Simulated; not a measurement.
# TaMn: one candidate of a structure search, part 2 of 3

The task: take a trial cell of TaMn to zero force and stress.

DFT PBE, scalar-relativistic, plane waves, PAW. The steps go on from the part before.

## Step 4: Final relaxation

The end of the coarse run is made exact in the group found at a tolerance of 0.06 Å and reduced to its primitive cell.

The input, input.yaml:

```yaml
crystal:
  lattice:
    - [2.8387883035, 0.0, 0.0]
    - [-1.4193941518, 2.4584627868, 0.0]
    - [0.0, 0.0, 4.5742167672]
  atoms:
    - { symbol: Ta, position: [0.6666666667, 0.3333333333, 0.5] }
    - { symbol: Mn, position: [0.3333333333, 0.6666666667, 0.0], spin: 3.22 }
basis:
  ecutwfc: 420
kpoints:
  mp_grid: { grid: [24, 24, 12] }
hamiltonian:
  xc: pbe
scf:
  occupations: { method: gaussian, width: 0.1 }
output:
  forces: true
  stress: true
  eigenvalues: true
  populations: true
magnetization:
  spin_polarized: true
relax:
  adjacent_minimum: "off"
  f_tol: 0.01
  max_steps: 80
  cell: { stress_tol: 0.05 }
```

Command:

```
> dft run input.yaml --threads 1 --pin off --max-ram 2560MiB --backend cpu --events-out ev --progress --plain --runs-dir out
```

What it wrote:

```text
Warning: RAYON_NUM_THREADS=1 ignored (pool sized by the plan → 1); use --threads N
Engine: dft, aarch64-unknown-linux-gnu
Pseudopotentials: kind: paw
Pseudopotential: Ta, paw, valence charge 13, recommended cutoff 420 eV (normal), Ta.paw
Pseudopotential: Mn, paw, valence charge 15, recommended cutoff 420 eV (normal), Mn.paw
Functional definition: PBE
  parameter kappa = 0.804
  parameter beta = 0.06672455060314922
  exchange = pbe_x(kappa = kappa, mu = beta*pi^2/3)
  correlation = pbe_c(beta = beta)
Crystal: 2 atoms, lattice volume = 31.924 Å³
Basis set: ecut = 420 eV, 615 PW (Γ), exchange–correlation on 40×40×64 points (8 copies of the dense FFT grid, shifted against one another)
Bands: 20, of which v1, the nominal top of the filled ones, is band 14 counted from 1 (13 counted from 0)
Symmetry: 12 space group operations
Space group: P-6m2 (ITA 187), of the structure as read, at distance tolerance 3.2e-5 Å
Magnetic group: BNS 187.209 (UNI 1439), of the structure as read, at distance tolerance 3.2e-5 Å
k-points: 427 of 6912 (time reversal used)
Non-local potential: Ta, projectors of the file, l = 0: 3, l = 1: 2, l = 2: 2, l = 3: 1
Non-local potential: Mn, projectors of the file, l = 0: 3, l = 1: 2, l = 2: 3, l = 3: 1
PAW form: soft (Blöchl's): semilocal exchange-correlation on the pseudo side does not see the compensation charge
PAW one-centre angular grid: Ta, 590 points (default); XC on 64 Gauss nodes
PAW one-centre angular grid: Mn, 590 points (default); XC on 64 Gauss nodes
Initial density: superposition of atomic densities (chi_scale 0.1, normalization cell)
Starting moments: Σ|m| = 3.22 μB on 1 of 2 sites
Initial wavefunctions: pseudopotential atomic-orbital guess
Functional: x = pbe(κ = 0.804, μ = 0.2195149727645171), c = pbe(β = 0.06672455060314922)
SCF iter   1: F=—  HF=-13830.619265 eV  |F-HF|=—  |Δ(HF+E_count)|=         —  Δρ=3.88e-2 (↑3.88e-2 ↓3.00e-2)  dr2=1.42e0  dr2_m=2.87e-2  M=3.010 μB ∫|m|=3.162 μB  β_m=0.30  ethr=3.10e-3  ⟨swp⟩=4.0  Hψ=65234  notcnv=0
Mixer restart at iter 1: flushing history
preconditioner: auto → none  [metal: Δε(μ)=0.002 eV  Ē_g=5.631 eV  σ=0.100 eV  W_gap=0.01  n_scr=8 (ndim 8)  ℏωp=22.8 eV  f_vac=0.000  D(μ)=2.32/eV (n_scr^D=22)  sad-step TF]
SCF iter   2: F=—  HF=-13830.129390 eV  |F-HF|=—  |Δ(HF+E_count)|=   4.90e-1  Δρ=1.71e-2 (↑1.63e-2 ↓1.71e-2)  dr2=2.47e-1  dr2_m=2.09e-2  M=3.079 μB ∫|m|=3.233 μB  β_m=0.36  ethr=3.10e-3  ⟨swp⟩=2.2  Hψ=29940  notcnv=0  defer=814
SCF iter   3: F=—  HF=-13830.210257 eV  |F-HF|=—  |Δ(HF+E_count)|=         —  Δρ=1.28e-2 (↑1.28e-2 ↓9.32e-3)  dr2=5.06e-2  dr2_m=1.93e-2  M=3.110 μB ∫|m|=3.290 μB  β_m=0.36  ethr=8.81e-4  ⟨swp⟩=2.6  Hψ=27091  notcnv=0  defer=835
Mixer restart at iter 3: flushing history
SCF iter   4: F=—  HF=-13830.294556 eV  |F-HF|=—  |Δ(HF+E_count)|=   8.43e-2  Δρ=9.19e-3 (↑9.19e-3 ↓5.26e-3)  dr2=2.56e-2  dr2_m=8.00e-3  M=3.094 μB ∫|m|=3.288 μB  β_m=0.65  ethr=1.81e-4  ⟨swp⟩=2.7  Hψ=27149  notcnv=0  defer=836
SCF iter   5: F=—  HF=-13830.451165 eV  |F-HF|=—  |Δ(HF+E_count)|=   1.57e-1  Δρ=1.29e-2 (↑1.29e-2 ↓5.64e-3)  dr2=1.69e-1  dr2_m=5.76e-3  M=3.017 μB ∫|m|=3.255 μB  β_m=0.44  ethr=9.13e-5  ⟨swp⟩=2.6  Hψ=34803  notcnv=0  defer=836  recentre
SCF iter   6: F=—  HF=-13830.410095 eV  |F-HF|=—  |Δ(HF+E_count)|=   4.11e-2  Δρ=3.38e-3 (↑3.38e-3 ↓3.36e-3)  dr2=1.90e-2  dr2_m=3.46e-4  M=3.049 μB ∫|m|=3.274 μB  β_m=0.56  ethr=9.13e-5  ⟨swp⟩=2.3  Hψ=35375  notcnv=0  defer=837
SCF iter   7: F=—  HF=-13830.427853 eV  |F-HF|=—  |Δ(HF+E_count)|=   1.78e-2  Δρ=1.37e-3 (↑1.09e-3 ↓1.37e-3)  dr2=2.62e-4  dr2_m=4.26e-4  M=3.013 μB ∫|m|=3.255 μB  β_m=0.77  ethr=6.79e-5  ⟨swp⟩=2.0  Hψ=26321  notcnv=0  defer=827
SCF iter   8: F=—  HF=-13830.428437 eV  |F-HF|=—  |Δ(HF+E_count)|=   5.85e-4  Δρ=1.18e-3 (↑1.18e-3 ↓3.97e-4)  dr2=5.54e-4  dr2_m=7.82e-5  M=3.012 μB ∫|m|=3.260 μB  β_m=0.60  ethr=9.34e-7  ⟨swp⟩=2.0  Hψ=29144  notcnv=0  defer=827
SCF iter   9: F=—  HF=-13830.428405 eV  |F-HF|=—  |Δ(HF+E_count)|=   3.26e-5  Δρ=4.56e-4 (↑4.56e-4 ↓1.77e-4)  dr2=2.55e-5  dr2_m=2.81e-5  M=3.001 μB ∫|m|=3.250 μB  β_m=0.71  ethr=9.34e-7  ⟨swp⟩=2.0  Hψ=29189  notcnv=0  defer=826
SCF iter  10: F=—  HF=-13830.428401 eV  |F-HF|=—  |Δ(HF+E_count)|=   4.32e-6  Δρ=9.65e-5 (↑9.65e-5 ↓4.81e-5)  dr2=1.05e-6  dr2_m=1.40e-6  M=3.000 μB ∫|m|=3.250 μB  β_m=0.75  ethr=9.09e-8  ⟨swp⟩=2.1  Hψ=19832  notcnv=0  defer=824
SCF iter  11: F=—  HF=-13830.428400 eV  |F-HF|=—  |Δ(HF+E_count)|=   4.45e-7  Δρ=1.72e-5 (↑1.72e-5 ↓1.09e-5)  dr2=2.35e-7  dr2_m=1.71e-8  M=2.999 μB ∫|m|=3.250 μB  β_m=0.88  ethr=3.75e-9  ⟨swp⟩=2.1  Hψ=23414  notcnv=0  defer=824
SCF iter  12: F=—  HF=-13830.428400 eV  |F-HF|=—  |Δ(HF+E_count)|=   8.23e-8  Δρ=2.53e-6 (↑2.34e-6 ↓2.53e-6)  dr2=3.03e-9  dr2_m=1.48e-9  M=2.999 μB ∫|m|=3.250 μB  β_m=0.94  ethr=8.40e-10  ⟨swp⟩=2.0  Hψ=21734  notcnv=0  defer=824
SCF iter  13: F=-13830.428400 eV  HF=-13830.428400 eV  |F-HF|=3.64e-9  |Δ(HF+E_count)|=   3.26e-9  Δρ=1.61e-6 (↑1.61e-6 ↓1.51e-6)  dr2=4.01e-9  dr2_m=5.43e-11  M=2.999 μB ∫|m|=3.250 μB  ethr=1.08e-11  ⟨swp⟩=4.8  Hψ=57625  notcnv=0
SCF 1 converged in 13 iterations: F = -13830.428400 eV  dr2 = 4.01e-9
relax step   1: F+E_penalty+E_count = -13830.42840023 eV  Δ(F+E_penalty+E_count) = +0.000e0 eV  max|allowed force component| = 6.245e-17 eV/Å  Δτ_max = 0.0000 Å  P = +1.547 GPa  Ω = 31.924 Å³  (13 SCF iters, dr2 threshold 1.00e-7 eV, accepted)
Crystal: 2 atoms, lattice volume = 32.590 Å³
Basis set: ecut = 420 eV, 627 PW (Γ), exchange–correlation on 40×40×64 points (8 copies of the dense FFT grid, shifted against one another)
Initial density: handed on by an earlier stage of this run
Starting moments: Σ|m| = 3.22 μB on 1 of 2 sites; this step starts from the density that it was given
Initial wavefunctions: those handed on with the density
iter 1 solved again at ethr=2.14e-5 eV; its pass at ethr=3.10e-3 eV (dr2=6.00e-3 eV) is discarded
SCF iter   1: F=—  HF=-13830.430750 eV  |F-HF|=—  |Δ(HF+E_count)|=         —  Δρ=7.04e-3 (↑7.04e-3 ↓3.12e-3)  dr2=5.91e-3  dr2_m=7.57e-3  M=3.071 μB ∫|m|=3.329 μB  β_m=0.65  ethr=2.14e-5  ⟨swp⟩=1.1  Hψ=85949  notcnv=0
preconditioner: auto → none  [metal: Δε(μ)=0.001 eV  Ē_g=5.361 eV  σ=0.100 eV  W_gap=0.01  n_scr=2 (ndim 8)  ℏωp=22.5 eV  f_vac=0.000  D(μ)=2.51/eV (n_scr^D=34)]
SCF iter   2: F=—  HF=-13830.429166 eV  |F-HF|=—  |Δ(HF+E_count)|=   1.58e-3  Δρ=3.67e-3 (↑3.67e-3 ↓2.73e-3)  dr2=1.71e-2  dr2_m=1.05e-4  M=3.048 μB ∫|m|=3.309 μB  β_m=0.35  ethr=2.11e-5  ⟨swp⟩=2.0  Hψ=34155  notcnv=0
SCF iter   3: F=—  HF=-13830.428237 eV  |F-HF|=—  |Δ(HF+E_count)|=   9.29e-4  Δρ=2.32e-3 (↑2.32e-3 ↓1.84e-3)  dr2=1.54e-4  dr2_m=1.28e-3  M=3.068 μB ∫|m|=3.326 μB  β_m=0.46  ethr=2.11e-5  ⟨swp⟩=2.0  Hψ=32896  notcnv=0  defer=53
SCF iter   4: F=—  HF=-13830.428488 eV  |F-HF|=—  |Δ(HF+E_count)|=   2.51e-4  Δρ=9.29e-4 (↑9.29e-4 ↓8.19e-4)  dr2=7.08e-5  dr2_m=2.21e-4  M=3.077 μB ∫|m|=3.335 μB  β_m=0.47  ethr=5.50e-7  ⟨swp⟩=2.2  Hψ=26890  notcnv=0  defer=54
SCF iter   5: F=—  HF=-13830.428662 eV  |F-HF|=—  |Δ(HF+E_count)|=   1.74e-4  Δρ=1.44e-4 (↑1.41e-4 ↓1.44e-4)  dr2=1.89e-5  dr2_m=1.79e-6  M=3.081 μB ∫|m|=3.338 μB  β_m=0.62  ethr=2.53e-7  ⟨swp⟩=2.0  Hψ=22244  notcnv=0  defer=54
SCF iter   6: F=—  HF=-13830.428718 eV  |F-HF|=—  |Δ(HF+E_count)|=   5.64e-5  Δρ=8.83e-5 (↑3.37e-5 ↓8.83e-5)  dr2=5.70e-6  dr2_m=6.03e-7  M=3.084 μB ∫|m|=3.341 μB  β_m=0.63  ethr=6.76e-8  ⟨swp⟩=2.0  Hψ=22358  notcnv=0  defer=55
SCF iter   7: F=—  HF=-13830.428731 eV  |F-HF|=—  |Δ(HF+E_count)|=   1.22e-5  Δρ=2.30e-5 (↑1.31e-5 ↓2.30e-5)  dr2=4.90e-7  dr2_m=2.85e-8  M=3.085 μB ∫|m|=3.343 μB  β_m=0.72  ethr=2.04e-8  ⟨swp⟩=2.2  Hψ=25465  notcnv=0  defer=56
SCF iter   8: F=—  HF=-13830.428732 eV  |F-HF|=—  |Δ(HF+E_count)|=   1.37e-6  Δρ=6.19e-6 (↑4.55e-6 ↓6.19e-6)  dr2=3.36e-8  dr2_m=3.13e-9  M=3.086 μB ∫|m|=3.343 μB  β_m=0.86  ethr=1.75e-9  ⟨swp⟩=2.0  Hψ=27230  notcnv=0  defer=56
SCF iter   9: F=-13830.428732 eV  HF=-13830.428732 eV  |F-HF|=2.66e-10  |Δ(HF+E_count)|=   1.34e-7  Δρ=1.15e-6 (↑1.15e-6 ↓7.78e-7)  dr2=5.69e-10  dr2_m=1.54e-10  M=3.086 μB ∫|m|=3.343 μB  ethr=1.20e-10  ⟨swp⟩=3.0  Hψ=64874  notcnv=0
SCF 2 converged in 9 iterations: F = -13830.428732 eV  dr2 = 5.69e-10
relax step   2: F+E_penalty+E_count = -13830.42873217 eV  Δ(F+E_penalty+E_count) = -3.319e-4 eV  max|allowed force component| = 1.527e-16 eV/Å  Δτ_max = 0.0000 Å  P = -1.241 GPa  Ω = 32.590 Å³  energy of the carried Pulay correction = -2.472e-4 eV  (9 SCF iters, dr2 threshold 2.00e-7 eV, accepted)
Crystal: 2 atoms, lattice volume = 32.290 Å³
iter 1 solved again at ethr=4.13e-6 eV; its pass at ethr=3.10e-3 eV (dr2=1.16e-3 eV) is discarded
SCF iter   1: F=—  HF=-13830.430503 eV  |F-HF|=—  |Δ(HF+E_count)|=         —  Δρ=2.97e-3 (↑2.97e-3 ↓1.29e-3)  dr2=1.11e-3  dr2_m=1.31e-3  M=3.056 μB ∫|m|=3.309 μB  β_m=0.65  ethr=4.13e-6  ⟨swp⟩=2.1  Hψ=83404  notcnv=0
preconditioner: auto → none  [metal: Δε(μ)=0.001 eV  Ē_g=5.407 eV  σ=0.100 eV  W_gap=0.00  n_scr=2 (ndim 8)  ℏωp=22.6 eV  f_vac=0.000  D(μ)=2.49/eV (n_scr^D=22)]
SCF iter   2: F=—  HF=-13830.430245 eV  |F-HF|=—  |Δ(HF+E_count)|=   2.57e-4  Δρ=1.68e-3 (↑1.68e-3 ↓1.12e-3)  dr2=3.27e-3  dr2_m=3.11e-5  M=3.067 μB ∫|m|=3.319 μB  β_m=0.34  ethr=3.95e-6  ⟨swp⟩=2.0  Hψ=33098  notcnv=0
SCF iter   3: F=—  HF=-13830.430026 eV  |F-HF|=—  |Δ(HF+E_count)|=   2.19e-4  Δρ=9.51e-4 (↑9.51e-4 ↓7.38e-4)  dr2=3.07e-5  dr2_m=2.08e-4  M=3.058 μB ∫|m|=3.312 μB  β_m=0.45  ethr=3.95e-6  ⟨swp⟩=2.0  Hψ=29713  notcnv=0
SCF iter   4: F=—  HF=-13830.430064 eV  |F-HF|=—  |Δ(HF+E_count)|=   3.81e-5  Δρ=3.61e-4 (↑3.42e-4 ↓3.61e-4)  dr2=1.57e-5  dr2_m=3.55e-5  M=3.055 μB ∫|m|=3.309 μB  β_m=0.47  ethr=1.10e-7  ⟨swp⟩=2.1  Hψ=22002  notcnv=0
SCF iter   5: F=—  HF=-13830.430107 eV  |F-HF|=—  |Δ(HF+E_count)|=   4.24e-5  Δρ=7.70e-5 (↑5.60e-5 ↓7.70e-5)  dr2=4.99e-6  dr2_m=3.31e-7  M=3.053 μB ∫|m|=3.307 μB  β_m=0.65  ethr=5.60e-8  ⟨swp⟩=2.0  Hψ=22245  notcnv=0
SCF iter   6: F=—  HF=-13830.430123 eV  |F-HF|=—  |Δ(HF+E_count)|=   1.61e-5  Δρ=2.33e-5 (↑1.48e-5 ↓2.33e-5)  dr2=3.18e-7  dr2_m=7.46e-8  M=3.051 μB ∫|m|=3.305 μB  β_m=0.70  ethr=1.78e-8  ⟨swp⟩=2.0  Hψ=24954  notcnv=0
SCF iter   7: F=—  HF=-13830.430124 eV  |F-HF|=—  |Δ(HF+E_count)|=   1.16e-6  Δρ=5.76e-6 (↑3.94e-6 ↓5.76e-6)  dr2=2.41e-8  dr2_m=2.96e-9  M=3.051 μB ∫|m|=3.305 μB  β_m=0.77  ethr=1.14e-9  ⟨swp⟩=2.9  Hψ=30724  notcnv=0
SCF iter   8: F=—  HF=-13830.430124 eV  |F-HF|=—  |Δ(HF+E_count)|=   8.61e-8  Δρ=1.72e-6 (↑1.50e-6 ↓1.72e-6)  dr2=2.86e-9  dr2_m=3.41e-10  M=3.051 μB ∫|m|=3.304 μB  β_m=0.84  ethr=8.61e-11  ⟨swp⟩=2.0  Hψ=27738  notcnv=0
SCF iter   9: F=-13830.430124 eV  HF=-13830.430124 eV  |F-HF|=1.01e-9  |Δ(HF+E_count)|=   8.83e-9  Δρ=7.92e-7 (↑7.92e-7 ↓7.74e-7)  dr2=1.12e-9  dr2_m=1.69e-11  M=3.051 μB ∫|m|=3.304 μB  ethr=1.02e-11  ⟨swp⟩=1.6  Hψ=51350  notcnv=0
SCF 3 converged in 9 iterations: F = -13830.430124 eV  dr2 = 1.12e-9
relax step   3: F+E_penalty+E_count = -13830.43012415 eV  Δ(F+E_penalty+E_count) = -1.392e-3 eV  max|allowed force component| = 1.272e-16 eV/Å  Δτ_max = 0.0000 Å  P = +0.002 GPa  Ω = 32.290 Å³  energy of the carried Pulay correction = -1.368e-4 eV  (9 SCF iters, dr2 threshold 2.00e-7 eV, accepted)
Initial wavefunctions: pseudopotential atomic-orbital guess (no wavefunctions were taken with the density)
iter 1 solved again at ethr=1.95e-8 eV; its pass at ethr=3.10e-3 eV (dr2=5.46e-6 eV) is discarded
SCF iter   1: F=—  HF=-13830.430244 eV  |F-HF|=—  |Δ(HF+E_count)|=         —  Δρ=7.73e-5 (↑7.63e-5 ↓7.73e-5)  dr2=2.16e-7  dr2_m=7.33e-9  M=3.051 μB ∫|m|=3.304 μB  β_m=0.65  ethr=1.95e-8  ⟨swp⟩=3.2  Hψ=119428  notcnv=0
preconditioner: auto → none  [metal: Δε(μ)=0.001 eV  Ē_g=5.404 eV  σ=0.100 eV  W_gap=0.00  n_scr=2 (ndim 8)  ℏωp=22.6 eV  f_vac=0.000  D(μ)=2.50/eV (n_scr^D=34)]
SCF iter   2: F=—  HF=-13830.430262 eV  |F-HF|=—  |Δ(HF+E_count)|=   1.76e-5  Δρ=2.76e-5 (↑2.76e-5 ↓2.74e-5)  dr2=1.04e-7  dr2_m=1.93e-9  M=3.051 μB ∫|m|=3.304 μB  β_m=0.49  ethr=7.73e-10  ⟨swp⟩=2.0  Hψ=21300  notcnv=0
SCF iter   3: F=—  HF=-13830.430263 eV  |F-HF|=—  |Δ(HF+E_count)|=   1.36e-6  Δρ=1.92e-5 (↑1.92e-5 ↓1.75e-5)  dr2=5.78e-8  dr2_m=5.25e-9  M=3.051 μB ∫|m|=3.304 μB  β_m=0.42  ethr=3.70e-10  ⟨swp⟩=2.3  Hψ=24807  notcnv=0
SCF iter   4: F=—  HF=-13830.430264 eV  |F-HF|=—  |Δ(HF+E_count)|=   9.31e-7  Δρ=2.40e-6 (↑1.71e-6 ↓2.40e-6)  dr2=9.96e-10  dr2_m=5.49e-10  M=3.051 μB ∫|m|=3.304 μB  β_m=0.71  ethr=2.06e-10  ⟨swp⟩=2.1  Hψ=20286  notcnv=0
SCF iter   5: F=—  HF=-13830.430264 eV  |F-HF|=—  |Δ(HF+E_count)|=   1.23e-7  Δρ=2.06e-6 (↑2.06e-6 ↓1.30e-6)  dr2=5.76e-10  dr2_m=7.63e-10  M=3.051 μB ∫|m|=3.304 μB  β_m=0.69  ethr=3.56e-12  ⟨swp⟩=2.1  Hψ=29388  notcnv=0
SCF iter   6: F=—  HF=-13830.430264 eV  |F-HF|=—  |Δ(HF+E_count)|=  4.35e-10  Δρ=6.56e-7 (↑6.56e-7 ↓6.52e-7)  dr2=6.13e-10  dr2_m=6.19e-12  M=3.051 μB ∫|m|=3.304 μB  β_m=0.65  ethr=2.06e-12  ⟨swp⟩=2.7  Hψ=28365  notcnv=0
SCF iter   7: F=—  HF=-13830.430264 eV  |F-HF|=—  |Δ(HF+E_count)|=  7.99e-10  Δρ=5.31e-7 (↑5.31e-7 ↓2.80e-7)  dr2=3.38e-11  dr2_m=4.30e-11  M=3.051 μB ∫|m|=3.304 μB  β_m=0.65  ethr=2.06e-12  ⟨swp⟩=2.0  Hψ=22172  notcnv=0
SCF iter   8: F=—  HF=-13830.430264 eV  |F-HF|=—  |Δ(HF+E_count)|=  3.64e-12  Δρ=7.42e-8 (↑7.42e-8 ↓3.24e-8)  dr2=3.67e-12  dr2_m=2.54e-13  M=3.051 μB ∫|m|=3.304 μB  β_m=0.72  ethr=1.00e-12  ⟨swp⟩=1.0  Hψ=17080  notcnv=0
SCF iter   9: F=—  HF=-13830.430264 eV  |F-HF|=—  |Δ(HF+E_count)|=  1.09e-11  Δρ=1.16e-7 (↑9.32e-8 ↓1.16e-7)  dr2=2.24e-11  dr2_m=6.52e-14  M=3.051 μB ∫|m|=3.304 μB  β_m=0.86  ethr=1.00e-12  ⟨swp⟩=1.0  Hψ=17080  notcnv=0
SCF iter  10: F=-13830.430264 eV  HF=-13830.430264 eV  |F-HF|=0.00e0  |Δ(HF+E_count)|=  3.64e-12  Δρ=1.34e-8 (↑1.11e-8 ↓1.34e-8)  dr2=3.43e-13  dr2_m=1.92e-15  M=3.051 μB ∫|m|=3.304 μB  ethr=1.00e-12  ⟨swp⟩=3.5  Hψ=62003  notcnv=0
SCF 4 converged in 10 iterations: F = -13830.430264 eV  dr2 = 3.43e-13
relax step   4: F+E_penalty+E_count = -13830.43026414 eV  Δ(F+E_penalty+E_count) = -1.400e-4 eV  max|allowed force component| = 1.457e-16 eV/Å  Δτ_max = 0.0000 Å  P = +0.005 GPa  Ω = 32.290 Å³  stress off target by 2.74e-2 GPa  SCF on the basis re-selected at this cell (its energy is not comparable with the rows above)  (10 SCF iters)
basis re-selected at this cell: Δ(F+E_penalty+E_count) = -1.400e-4 eV, ΔP = +0.003 GPa vs the last step (what re-selecting the basis moved, of the pressure what is left beyond the Pulay correction that the steps carried, after the strain that the cell walked since its last selection, with what the two solves' SCF thresholds leave and, on support functions, any second-order correction that the steps lacked; it is no measure of the basis error at this ecutwfc). This SCF's stress stands 2.74e-2 GPa from its target on what of the cell is left free (relax.cell.stress_tol is 5.00e-2 GPa) and its largest allowed force component is 1.46e-16 eV/Å (relax.f_tol is 1.00e-2 eV/Å): within both
SCF converged after 10 iterations
Magnetization: 3.0508 μB (15.5254 up, 12.4746 down)
Absolute magnetization: 3.3070 μB (∫|ρ↑−ρ↓|, with the PAW one-centre terms)
Spin contamination: 0.2094 ħ² per cell (⟨S²⟩ above its minimum at these occupations)
Per-site moments (μB) at R_I (Å): [(-0.055364570823023464, 1.1641810267381554), (3.0589604259683663, 1.1641810267381554)]
Free energy (F): -13830.430264 eV
Harris-Foulkes:  -13830.430264 eV  (|F-HF|=0.00e0)
Internal energy: -13830.417758 eV  (E = F + TS)
E sigma→0 (E₀):  -13830.424011 eV
Entropy (-TS):   -0.012506 eV (-6.253 meV/atom)
Fermi energy:    17.197425 eV
--- Per-component energies (eV) ---
  E_band       = -328.438348
  E_kinetic    = 668.302994
  E_local      = -2500.126243  (includes V_loc(G=0)·N_el)
  E_nonlocal   = 259.072120
  E_hartree    = 1002.897052
  E_xc         = -331.306202
  E_vxc        = -348.430732  (∫ρ·V_xc dr)
  E_paw        = -9697.784218  (= ΣΔE_a)
  E_vpaw       = -413.050731  (= ΣTr[D̂ρ^β])
  E_aug_tail   = 0.000161  (compensation charges beyond the density's cutoff)
  E_ewald      = -3231.473425
  E_smearing   = -0.012506  (= −TS)
  E_closure    = -0.000000  (closes the sum)
  Σ components = -13830.430264   (vs F -13830.430264, Δ=0.00e0)
--- Forces (eV/Å), atoms counted from 1 ---
  atom   1  Ta     0.00000000     0.00000000     0.00000000
  atom   2  Mn    -0.00000000    -0.00000000    -0.00000000
  max |Σ_I F_I| component: 2.27e-16 eV/Å
--- Stress (GPa, compression-positive) ---
       -0.006190       0.000000       0.000000
        0.000000      -0.006190       0.000000
        0.000000       0.000000       0.027363
  P = ⅓ Tr σ = 0.0050 GPa (0.050 kbar)
--- Band table (eV; the first three rows and the last of 854) ---
  k-point 0 ↑: bands = ["-63.3766", "-50.1870", "-32.1137", "-32.0386", "-32.0386", "-16.7904", "-16.1224", "-16.1224", "9.0942", "12.6511", "15.2315", "15.2315", "15.8036", "15.8036", "15.9456", "17.5572", "18.1518", "18.1518", "21.7253", "21.7253"]
  k-point 1 ↑: bands = ["-63.3766", "-50.1870", "-32.1134", "-32.0386", "-32.0386", "-16.7917", "-16.1224", "-16.1224", "9.1591", "12.6378", "15.2247", "15.2247", "15.7969", "15.7969", "15.8812", "17.4455", "18.1734", "18.1734", "21.7246", "21.7246"]
  k-point 2 ↑: bands = ["-63.3766", "-50.1871", "-32.1129", "-32.0386", "-32.0386", "-16.7951", "-16.1225", "-16.1225", "9.3502", "12.5857", "15.2076", "15.2076", "15.6950", "15.7766", "15.7766", "17.1775", "18.2339", "18.2339", "21.7212", "21.7212"]
  k-point 426 ↓: bands = ["-60.0852", "-50.0929", "-29.0415", "-28.8511", "-28.8478", "-16.9741", "-16.9698", "-16.6674", "14.9692", "15.1253", "15.8542", "15.9437", "16.5153", "16.8766", "18.7371", "18.8728", "19.8340", "21.5756", "23.0780", "26.0048"]
--- Relaxed structure (3 steps of the walk, 3 accepted, 1 SCFs on fresh bases) ---
  F+E_penalty+E_count = -13830.43026414 eV   max|allowed force component| = 1.457e-16 eV/Å   (the final SCF, on the basis selected at the relaxed cell)
  cell:  # Å, volume = 32.2905 Å³
    - [2.8518957303840247, 2.9000696790652214e-11, 3.6479364356196585e-30]
    - [-1.4259478652171278, 2.469814151442441, 3.106678024840654e-19]
    - [9.256884462937378e-35, 5.780286278039031e-19, 4.58433492808645]
  atoms:
    - { symbol: Ta, position: [0.6666666666666667, 0.3333333333333333, 0.5] }
    - { symbol: Mn, position: [0.3333333333333332, 0.6666666666666666, 1.6250033905767303e-34] }
--- Löwdin populations: 2 sites ---
  site symbol       q [e]    m [muB]
     0     Ta     13.1287    -0.1289
     1     Mn     14.5886     3.1864
  spilling = 0.010096 (of n_electrons = 28.000000)
```

It took 4.9 min on 1 thread of Arm Neoverse V2, shared host; peak memory 0.79 GiB.

Step by step:

| step | energy from step 1 (eV/cell) | largest force component (eV/Å) | pressure (GPa) | volume (Å³) |
| --- | --- | --- | --- | --- |
| 1 | 0.0000 | 0.0000 | 1.55 | 31.92 |
| 2 | -0.0003 | 0.0000 | -1.24 | 32.59 |
| 3 | -0.0017 | 0.0000 | 0.00 | 32.29 |
| 4 | -0.0019 | 0.0000 | 0.00 | 32.29 |

Step 1 is the start. Step 4 repeats the geometry before it on a plane-wave basis chosen anew for that cell, so its energy need not be comparable with the rows above.

|  | before | after | change |
| --- | --- | --- | --- |
| a (Å) | 2.839 | 2.852 | +0.5 % |
| b (Å) | 2.839 | 2.852 | +0.5 % |
| c (Å) | 4.574 | 4.584 | +0.2 % |
| volume (Å³/atom) | 15.96 | 16.15 | +1.1 % |
| shortest distance (Å) | 2.814 | 2.822 | +0.3 % |
| space group (0.01 Å) | P-6m2 | P-6m2 | same |

The run keeps the 12 symmetry operations of the start, so it could not have lowered the symmetry.

By site:

```
atom  moment in the atom's sphere (μB)  Löwdin electrons
 Ta1                             -0.06             13.13
 Mn2                              3.06             14.59
```

The Löwdin counts miss 0.28 of the 28 electrons, which the atomic orbitals do not span, so they are no charges.

[end of part 2 of 3]
